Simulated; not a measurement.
TaTi3 under changes of volume

One of the cells (17.427 Å³/atom); the others are scaled copies at fixed shape and fractional positions:

```
CELL_PARAMETERS angstrom
0.00000 3.26653 3.26653
3.26653 0.00000 3.26653
3.26653 3.26653 0.00000
ATOMIC_POSITIONS crystal
Ta 0.00000 0.00000 0.00000
Ti 0.50000 0.50000 0.50000
Ti 0.75000 0.75000 0.75000
Ti 0.25000 0.25000 0.25000
```

The cell comes from a database or a generator and needn't be the stable form of this composition.

```yaml
Program: an electronic-structure code
Functional: PBEsol
Potentials_or_basis: built-in PAW
Cutoff: "420 eV (not typed: the program's choice for these potentials)"
k_mesh: 7 × 7 × 7
Occupations: fermi-dirac, width 0.05 eV
Spin: no spin polarisation
```

```tsv
volume (Å³/atom)	energy over the lowest point (meV/atom)	pressure (GPa)
16.382	3.04	2.9
16.730	0.00	0.0
17.079	2.93	-2.6
17.427	11.38	-5.1
17.776	?	?
18.124	43.12	-9.4
18.473	65.61	-11.2
```

**Question.** What does the run at 17.776 Å³/atom give?

**Answer.** Energy over the lowest point 24.91 meV/atom; pressure -7.3 GPa.

Worked out: A Birch-Murnaghan fit of order 3 (a polynomial in V^(-2/3)) to the other rows has its minimum at 16.73 Å³/atom with B0 = V·E''(V) = 133 GPa and B' = 3.1. It gives 24.94 meV/atom at 17.776 Å³/atom, against the run's 24.91, and -dE/dV = -7.3 GPa, against -7.3.

Energies are extrapolated to zero smearing.

Caveats: the PAW data sets come from PBE, with cores solved anew for the run's functional, which leaves a small shift of forces and pressure.

Time and hardware: 7 timed runs behind this (PBEsol single point; inputs of 4 atoms) needed 2.8 to 5 s of wall time each (median 3.8 s), on one thread of Intel Xeon at 2.3 GHz. Launch command: `dft run input.yaml --threads 1 --pin off --max-ram 3584MiB --backend cpu --events-out ev --progress --plain --runs-dir out`. The hosts were shared, and the program was a development build.
